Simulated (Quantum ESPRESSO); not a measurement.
**IrRu under changes of volume**

One of the cells (13.932 Å³/atom); the others are scaled copies at fixed shape and fractional positions:

```
CELL_PARAMETERS angstrom
1.34814 0.77835 4.42578
-1.34814 0.77835 4.42578
0.00000 -1.55670 4.42578
ATOMIC_POSITIONS crystal
Ir 0.00000 0.00000 0.00000
Ru 0.50000 0.50000 0.50000
```

The cell comes from a database or a generator and needn't be the stable form of this composition.

| Quantity | Value |
| --- | --- |
| Program | Quantum ESPRESSO 7.5 |
| Functional | LDA |
| Potentials or basis | GBRV 1.5 LDA |
| Cutoff | 612 eV |
| Density cutoff | 4898 eV |
| k mesh | 11 × 11 × 11 |
| Occupations | fermi-dirac, width 0.05 eV |
| Spin | no spin polarisation |

```csv
volume (Å³/atom),energy over the lowest point (meV/atom),pressure (GPa)
13.096,12.78,11.8
13.375,0.00,2.9
13.654,1.78,-5.0
13.932,16.45,-11.9
14.211,?,?
14.490,78.69,-23.5
14.768,123.73,-28.3
```

Task: What does the run at 14.211 Å³/atom give?

Result: Energy over the lowest point 42.54 meV/atom; pressure -18.1 GPa.

Worked out: A Birch-Murnaghan fit of order 3 (a polynomial in V^(-2/3)) to the other rows has its minimum at 13.48 Å³/atom with B0 = V·E''(V) = 386 GPa and B' = 4.9 at fixed shape and positions, which overstates the stiffness. It gives 42.50 meV/atom at 14.211 Å³/atom, against the run's 42.54, and -dE/dV = -18.0 GPa, against -18.1.

Energies are extrapolated to zero smearing.

Cost: 7 timed runs behind this (LDA single point; inputs of 2 atoms) took 54 to 63 s of wall time each (median 59 s), on 2 MPI ranks of Arm Neoverse V2. Launch command: `OMP_NUM_THREADS=1 mpirun -n 2 pw.x -nk 2 -in pw.in > pw.out`. The hosts were shared with other jobs, which can slow a run.
